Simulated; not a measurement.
# Al3GaN4: random displacements, part 2 of 2

This session takes Al3GaN4 and sets out to compute energies and forces of randomly disturbed cells.

DFT PBEsol, scalar-relativistic, plane waves, PAW.

### 9 Changing settings: scf.algorithm direct_min

Input file input.yaml:

```yaml
crystal:
  lattice:
    - [4.3771157713, 0.0255076834, -0.0004253755]
    - [0.0255076834, 4.3451716294, -0.0886913247]
    - [-0.0004253755, -0.0886913247, 4.3031963556]
  atoms:
    - { symbol: Al, position: [0.5059427653, 0.5027755909, 0.0092452252] }
    - { symbol: Al, position: [0.5031297792, -0.0141641288, 0.4965049684] }
    - { symbol: Al, position: [-0.0013476562, 0.5025573298, 0.500161992] }
    - { symbol: Ga, position: [-0.0020965165, -0.0027254114, -0.0125330654] }
    - { symbol: "N", position: [0.7455573646, 0.7530556115, 0.2574858057] }
    - { symbol: "N", position: [0.7389283131, 0.2635931226, 0.7444848984] }
    - { symbol: "N", position: [0.258066939, 0.7367026937, 0.7519390217] }
    - { symbol: "N", position: [0.2518190115, 0.2582051917, 0.2527111538] }
basis:
  ecutwfc: 420
kpoints:
  mp_grid: { grid: [6, 6, 6] }
hamiltonian:
  xc: pbesol
scf:
  occupations: { method: gaussian, width: 0.05 }
  algorithm: direct_min
output:
  forces: true
  eigenvalues: true
  stress: true
```

The run is started by

```
$ dft run input.yaml --threads 2 --pin off --max-ram 5120MiB --backend cpu --events-out ev --progress --plain --runs-dir out
```

The log of the run:

```text
Warning: RAYON_NUM_THREADS=2 ignored (pool sized by the plan → 2); use --threads N
Engine: dft, x86_64-unknown-linux-gnu
Pseudopotentials: kind: paw
Pseudopotential: Al, paw, valence charge 3, recommended cutoff 420 eV (normal), Al.paw
Pseudopotential: Ga, paw, valence charge 13, recommended cutoff 420 eV (normal), Ga.paw
Pseudopotential: N, paw, valence charge 5, recommended cutoff 420 eV (normal), N.paw
Functional definition: PBEsol
  exchange = pbesol_x
  correlation = pbesol_c
Crystal: 8 atoms, lattice volume = 81.807 Å³
Basis set: ecut = 420 eV, 1607 PW (Γ), exchange–correlation on 60×60×60 points (8 copies of the dense FFT grid, shifted against one another)
Bands: 29, of which v1, the nominal top of the filled ones, is band 21 counted from 1 (20 counted from 0)
Symmetry: 1 space group operations
Space group: P1 (ITA 1), of the structure as read, at distance tolerance 4.3e-5 Å
k-points: 112 of 216 (time reversal used)
Non-local potential: Al, projectors of the file, l = 0: 2, l = 1: 2, l = 2: 1
Non-local potential: Ga, projectors of the file, l = 0: 2, l = 1: 2, l = 2: 3, l = 3: 1
Non-local potential: N, projectors of the file, l = 0: 2, l = 1: 2, l = 2: 1
PAW form: soft (Blöchl's): semilocal exchange-correlation on the pseudo side does not see the compensation charge
PAW frozen core: Al, regenerated for the run's functional, and the local potential with it (the file was generated under x = pbe(κ = 0.804, μ = 0.2195149727645171), c = pbe(β = 0.06672455060314922))
PAW frozen core: Ga, regenerated for the run's functional, and the local potential with it (the file was generated under x = pbe(κ = 0.804, μ = 0.2195149727645171), c = pbe(β = 0.06672455060314922))
PAW frozen core: N, regenerated for the run's functional, and the local potential with it (the file was generated under x = pbe(κ = 0.804, μ = 0.2195149727645171), c = pbe(β = 0.06672455060314922))
PAW one-centre angular grid: Al, 110 points (default); XC on 64 Gauss nodes
PAW one-centre angular grid: Ga, 590 points (default); XC on 64 Gauss nodes
PAW one-centre angular grid: N, 110 points (default); XC on 64 Gauss nodes
Initial density: superposition of atomic densities (neutral atoms: chi_scale 0, normalization atom), corrected by the library's trained network
Initial wavefunctions: pseudopotential atomic-orbital guess
Functional: x = pbesol(κ = 0.804, μ = 0.12345679012345678), c = pbesol(β = 0.046)
SCF iter   1: F=—  HF=-6840.175626 eV  |F-HF|=—  |Δ(HF+E_count)|=         —  Δρ=1.05e-2  dr2=9.24e-2  ethr=1.77e-3  ⟨swp⟩=11.3  Hψ=17960  notcnv=0
preconditioner: auto → Resta (q_TF=auto, 2.441 Å⁻¹)  ε∞=4.2  [insulator: Δε(μ)=2.765 eV  Ē_g=14.914 eV  σ=0.050 eV  W_gap=1.00  n_scr=18 (ndim 8)  ℏωp=26.6 eV  f_vac=0.000  D(μ)=0.00/eV (n_scr^D=0)  ε∞_Penn≈4.2]
SCF iter   2: F=—  HF=-6840.163281 eV  |F-HF|=—  |Δ(HF+E_count)|=   1.23e-2  Δρ=8.16e-3  dr2=4.55e-2  ethr=2.20e-4  ⟨swp⟩=4.7  Hψ=10359  notcnv=0  defer=18
iter 3 solved again at ethr=6.96e-7 eV; its pass at ethr=1.08e-4 eV (dr2=2.92e-4 eV) is discarded
SCF iter   3: F=—  HF=-6840.148662 eV  |F-HF|=—  |Δ(HF+E_count)|=   1.46e-2  Δρ=4.39e-4  dr2=3.59e-4  ethr=6.96e-7  ⟨swp⟩=3.2  Hψ=14851  notcnv=0
SCF iter   4: F=—  HF=-6840.148475 eV  |F-HF|=—  |Δ(HF+E_count)|=   1.87e-4  Δρ=5.28e-5  dr2=2.54e-6  ethr=6.96e-7  ⟨swp⟩=2.7  Hψ=5782  notcnv=0
SCF iter   5: F=-6840.148476 eV  HF=-6840.148476 eV  |F-HF|=9.97e-8  |Δ(HF+E_count)|=   6.15e-7  Δρ=7.09e-6  dr2=3.33e-8  ethr=6.04e-9  ⟨swp⟩=4.0  Hψ=9207  notcnv=0
SCF 1 converged in 5 iterations: F = -6840.148476 eV  dr2 = 3.33e-8
  Residual-converged pass: ⟨swp⟩=3.0  Hψ=7939  notcnv=0  max |occ|·‖R‖ = 5.8e-6 eV (tolerance 6.7e-6 eV)  dr2=3.30e-8  dr2_onsite=9.66e-8  max |Δocc| = 0.0e0
SCF converged after 5 iterations
Stability not checked: this state was not tested for a lower state beside it, because a direct minimisation reached the state, and no test of it is asked (direct_minimisation; see scf.lower_state_search)
Free energy (F): -6840.148476 eV
Harris-Foulkes:  -6840.148476 eV  (|F-HF|=9.97e-8)
Internal energy: -6840.148476 eV  (E = F + TS)
E sigma→0 (E₀):  -6840.148476 eV
Fermi energy:    9.637911 eV
--- Per-component energies (eV) ---
  E_band       = 40.645437
  E_kinetic    = 730.752856
  E_local      = -3022.551099  (includes V_loc(G=0)·N_el)
  E_nonlocal   = 644.338938
  E_hartree    = 1327.486626
  E_xc         = -432.154334
  E_vxc        = -459.273888  (∫ρ·V_xc dr)
  E_paw        = -3810.076184  (= ΣΔE_a)
  E_vpaw       = -507.587292  (= ΣTr[D̂ρ^β])
  E_aug_tail   = 0.000253  (compensation charges beyond the density's cutoff)
  E_ewald      = -2278.978322
  E_core_change = 1.032790  (= ΣΔE_core)
  E_smearing   = -0.000000  (= −TS)
  E_closure    = -0.000000  (closes the sum)
  Σ components = -6840.148476   (vs F -6840.148476, Δ=0.00e0)
--- Forces (eV/Å), atoms counted from 1 ---
  atom   1  Al    -1.00280782    -0.46582039    -0.09698370
  atom   2  Al    -1.46006532     1.95466296     0.99108740
  atom   3  Al    -0.20731459    -0.38731931     0.11275753
  atom   4  Ga    -0.22285667     0.84449986     0.72217265
  atom   5  N      1.25320920    -0.82318009    -0.59901072
  atom   6  N      0.64761815    -0.79642514    -0.51503934
  atom   7  N      0.42823711     0.32938945    -0.68949421
  atom   8  N      0.56400625    -0.65579809     0.07448638
  max |Σ_I F_I| component: 2.63e-5 eV/Å
--- Stress (GPa, compression-positive) ---
        9.852774      -4.909361      -2.815162
       -4.909363      10.445659      11.395714
       -2.815161      11.395732      12.142340
  P = ⅓ Tr σ = 10.8136 GPa (108.136 kbar)
--- Band table (eV; the first three rows and the last of 112) ---
  k-point 0: bands = ["-7.4248", "-5.6279", "-5.4617", "-5.3878", "-4.6560", "-4.6450", "-3.8073", "-3.6459", "-3.5104", "2.0774", "2.9957", "3.0585", "5.7846", "5.8649", "5.9447", "5.9804", "6.0278", "6.2943", "7.9200", "8.0389", "8.1881", "11.0877", "11.3785", "11.5425", "11.9127", "15.2133", "16.7737", "16.9531", "19.6792"]
  k-point 1: bands = ["-7.2882", "-5.6684", "-5.4780", "-5.4127", "-4.6498", "-4.6432", "-3.9092", "-3.6417", "-3.5886", "2.2988", "3.1443", "3.3091", "5.5017", "5.6448", "5.6777", "5.9123", "6.0018", "6.1322", "7.4790", "7.8613", "7.9081", "11.5588", "11.9955", "12.1085", "12.5815", "15.5946", "17.0958", "17.4085", "19.4934"]
  k-point 2: bands = ["-6.9049", "-5.8767", "-5.5155", "-5.4542", "-4.6396", "-4.6320", "-4.2850", "-3.6106", "-3.5499", "2.8238", "3.5466", "3.9730", "4.8209", "5.0541", "5.1571", "5.3019", "6.3114", "6.3784", "6.4308", "7.4254", "7.4925", "12.6746", "13.2838", "13.4230", "13.7630", "16.3462", "17.8391", "18.5008", "18.9280"]
  k-point 111: bands = ["-6.0364", "-5.9286", "-5.7518", "-5.2698", "-4.6096", "-4.5997", "-4.0483", "-3.8867", "-3.7691", "1.1234", "1.7270", "1.8806", "1.9436", "7.1345", "7.1478", "7.3450", "7.3824", "7.4975", "7.5432", "7.7207", "7.9838", "13.7755", "15.0818", "15.3602", "15.4144", "17.4059", "17.7141", "17.8704", "18.0444"]
```

Wall time 89 s (2 threads of AMD EPYC (Zen 3), shared host); peak memory 0.74 GiB.

| run | ending | energy change | pressure (GPa) | gap (eV) | force (eV/Å) | cycles | time |
| --- | --- | --- | --- | --- | --- | --- | --- |
| step 8 | converged | 0 | 10.8 | 2.90 | 2.63 | 7 | 26 s |
| variant | converged | 0.0 meV/atom | 10.8 | 2.90 | 2.63 | 5 | 89 s |

Same state: the changed solver leaves the energy within 0.5 meV/atom. Cost: 5 SCF cycles against 7, 89 s against 26 s.

### 10 All points together

Collected from the runs (energy zero: the undisturbed cell):

| rms move (Å) | ΔE (meV/atom) | largest force (eV/Å) | shortest distance (Å) | pressure (GPa) | gap on the mesh (eV) |
| --- | --- | --- | --- | --- | --- |
| 0.000 | 0.0 | 0.00 | 1.90 | 0.0 | 3.32 |
| 0.044 | 55.0 | 1.61 | 1.84 | -6.0 | 2.75 |
| 0.044 | 33.0 | 2.25 | 1.79 | -1.0 | 2.84 |
| 0.046 | 53.0 | 2.63 | 1.76 | 10.8 | 2.90 |
| 0.263 | 667.1 | 11.55 | 1.57 | 22.4 | 2.22 |
| 0.385 | 2209.8 | 33.24 | 1.34 | 64.6 | 0.95 |

### 11 Results

This closing draws on all 2 parts.

| quantity | value |
| --- | --- |
| costliest cell | 2209.8 meV/atom at an rms move of 0.385 Å |
| step 9, run with scf.algorithm direct_min (against step 8) | 0.0 meV/atom |

In words: The cost runs from 33.0 to 2209.8 meV/atom. Energy over the square of the rms move lies between 9.7 and 28.5 eV/Å² per atom; a harmonic solid under isotropic random moves would keep it roughly constant, while strain and close contacts change it. The gap on the mesh stays between 0.95 and 3.32 eV. Where forces pass 15 eV/Å atoms stand far too close, the PAW spheres overlap strongly and those numbers are rough.
